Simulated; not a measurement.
**BFH4OSn: Born-Oppenheimer dynamics**

What does BFH4OSn do in its first 20 fs at constant energy, with the temperature set to 1500 K?

Method: BLYP/def2-SVP with D3(BJ) dispersion; program: unnamed code, Gaussian basis.

1 further run of the same task is left out (for a known fault of the program).

### Step 1. Structure used throughout

An earlier PBE0-D4 in a triple-zeta def2 set relaxation fixed the geometry. Sn takes the def2 core potential; no spin-orbit term is included.

8 atoms, charge 0, spin multiplicity 1.

Atoms are counted from 1 here; the program's logs count them from 0.

Bond lengths: O1–B2 1.334 Å, O1–H5 0.975 Å, B2–Sn3 2.268 Å, B2–H6 1.194 Å, Sn3–F4 1.976 Å, Sn3–H7 1.707 Å, Sn3–H8 1.707 Å. Angles: B2–O1–H5 112.4°, O1–B2–Sn3 110.0°, O1–B2–H6 120.2°, Sn3–B2–H6 129.8°, B2–Sn3–F4 88.0°, B2–Sn3–H7 122.7°, B2–Sn3–H8 122.7°, F4–Sn3–H7 103.6°, F4–Sn3–H8 103.6°, H7–Sn3–H8 108.8°.

### Step 2. The run

Input file in.yaml:

```yaml
crystal:
  periodic: [false, false, false]
  atoms:
    - {symbol: O, position_ang: [-0.703698, 1.605702, -0.657218]}
    - {symbol: B, position_ang: [-0.145979, 1.198409, 0.484099]}
    - {symbol: Sn, position_ang: [0.425061, -0.991377, 0.330544]}
    - {symbol: F, position_ang: [-0.289678, -0.977636, -1.511797]}
    - {symbol: H, position_ang: [-0.754472, 0.892769, -1.320519]}
    - {symbol: H, position_ang: [-0.014179, 1.960411, 1.393844]}
    - {symbol: H, position_ang: [2.038413, -1.512706, 0.130044]}
    - {symbol: H, position_ang: [-0.463268, -2.232772, 1.095204]}
basis:
  gaussian: {orbitals: def2-SVP}
hamiltonian: {xc: {name: BLYP}, dispersion: d3bj}
md: {timestep: 1 fs, n_steps: 20, ensemble: nve, temperature: 1500, initial_velocities: maxwell_boltzmann, seed: 411}
```

On the command line:

```console
> dft run in.yaml --threads 2 --pin off --events-out ev --progress --plain --max-ram 4352MiB
```

Standard output, shortened:

```text
Functional definition: BLYP
  name "BLYP"
  cite "Becke, Phys. Rev. A 38, 3098 (1988) doi:10.1103/PhysRevA.38.3098"
  cite "Lee, Yang & Parr, Phys. Rev. B 37, 785 (1988) doi:10.1103/PhysRevB.37.785"
[...]
968 factors; their error is unknown
[...]
mean field -11331.05715245 eV, -416.4086698863 hartree, gradient 2.1e-5 eV, S^2 0.000000; 0 other end points of the search recorded, 0 dependent functions left out
[...]
reference -11331.05749393 eV, -416.4086824353 hartree; 24, 24 occupied and 64, 64 virtual orbitals, 968 factors
md step     0: t =     0.00 fs  T =  1500.0 K  F+E_penalty+E_count = -11331.36310473 eV  E_kin = 1.163340 eV  conserved = -11330.19976474 eV  (27 SCF iters)
[...]
md step     5: t =     5.00 fs  T =   685.8 K  F+E_penalty+E_count = -11330.70429444 eV  E_kin = 0.531871 eV  conserved = -11330.17242332 eV  (29 SCF iters, 3 dispersion substeps)
[...]
md step    10: t =    10.00 fs  T =  1012.7 K  F+E_penalty+E_count = -11330.98149820 eV  E_kin = 0.785437 eV  conserved = -11330.19606120 eV  (30 SCF iters, 3 dispersion substeps)
[...]
md step    15: t =    15.00 fs  T =  1021.7 K  F+E_penalty+E_count = -11330.97816966 eV  E_kin = 0.792361 eV  conserved = -11330.18580860 eV  (29 SCF iters, 3 dispersion substeps)
[...]
md step    19: t =    19.00 fs  T =   479.9 K  F+E_penalty+E_count = -11330.54632103 eV  E_kin = 0.372207 eV  conserved = -11330.17411396 eV  (29 SCF iters, 3 dispersion substeps)
[...]
md step    20: t =    20.00 fs  T =   546.1 K  F+E_penalty+E_count = -11330.59823582 eV  E_kin = 0.423567 eV  conserved = -11330.17466911 eV  (28 SCF iters, 3 dispersion substeps)
Total energy: -11330.59858228 eV, -416.3918177432 hartree
Atom 0 at    -0.858778     1.635170    -0.588857 Å, force    -0.295989     0.113672    -0.850799 eV/Å
Atom 1 at    -0.028014     1.226802     0.336351 Å, force     1.799474     1.681694     3.724290 eV/Å
Atom 2 at     0.427743    -1.002742     0.358113 Å, force     0.445882     0.067655    -1.887521 eV/Å
Atom 3 at    -0.235970    -0.946471    -1.682594 Å, force    -0.081416     0.137481     1.448570 eV/Å
Atom 4 at    -0.898736     0.881828    -1.227666 Å, force    -0.370620    -0.338915    -0.740533 eV/Å
Atom 5 at     0.390313     2.089719     1.423680 Å, force    -0.855435    -1.452559    -2.085210 eV/Å
Atom 6 at     1.772385    -2.091482     0.118924 Å, force     0.013037     0.285368     0.111517 eV/Å
Atom 7 at    -0.589186    -1.793521     1.455498 Å, force    -0.654932    -0.494396     0.279687 eV/Å
Dipole moment:     0.145419    -0.069650     0.377554 e Å
```

It took 22 s on 2 threads of AMD EPYC 7B13, shared host.

### Step 3. Frames and traces

Step by step, with energies from the first frame:

```csv
time (fs),T (K),potential (meV),conserved (meV),B2–H6 (Å)
0.0,1500,0.0,0.00,1.194
1.0,1419,74.3,11.59,1.296
2.0,1167,278.8,20.39,1.382
3.0,910,482.9,24.93,1.443
4.0,735,620.3,27.19,1.475
5.0,686,658.8,27.34,1.477
6.0,765,595.7,25.48,1.449
7.0,938,457.5,21.67,1.392
8.0,1133,298.8,14.19,1.309
9.0,1208,230.5,3.66,1.208
10.0,1013,381.6,3.70,1.109
11.0,662,682.0,31.96,1.040
12.0,612,724.6,36.04,1.035
13.0,914,460.2,5.55,1.095
14.0,1105,308.5,2.33,1.192
15.0,1022,384.9,13.96,1.294
16.0,815,553.1,21.65,1.381
17.0,628,700.2,24.01,1.442
18.0,511,792.3,25.01,1.475
19.0,480,816.8,25.65,1.478
20.0,546,764.9,25.10,1.450
```

Positions (Å) and forces (eV/Å) at 20.0 fs:

```xyz
8

O    -0.859    1.635   -0.589   -0.296    0.114   -0.851
B    -0.028    1.227    0.336    1.799    1.682    3.724
Sn    0.428   -1.003    0.358    0.446    0.068   -1.888
F    -0.236   -0.946   -1.683   -0.081    0.137    1.449
H    -0.899    0.882   -1.228   -0.371   -0.339   -0.741
H     0.390    2.090    1.424   -0.855   -1.453   -2.085
H     1.772   -2.091    0.119    0.013    0.285    0.112
H    -0.589   -1.794    1.455   -0.655   -0.494    0.280
```

### Step 4. Outcome

| quantity | value |
| --- | --- |
| length | 20 steps of 1.0 fs |
| temperature, first and last frame | 1500, 546 K |
| temperature, second half | mean 755 K, from 480 to 1105 K |
| swing of the potential | 817 meV |
| largest change of the conserved energy | 36.04 meV |
| range of B2–H6 | 1.035 to 1.478 Å |

What this shows: The temperature starts at 1500 K and ranges from 480 to 1500 K; in so small a system it swings widely. The conserved energy moves by 36.04 meV, 4.4 % of the potential's swing. B2–H6 swings most, by 0.44 Å; no bond breaks. A run of 20 fs gives no averages.
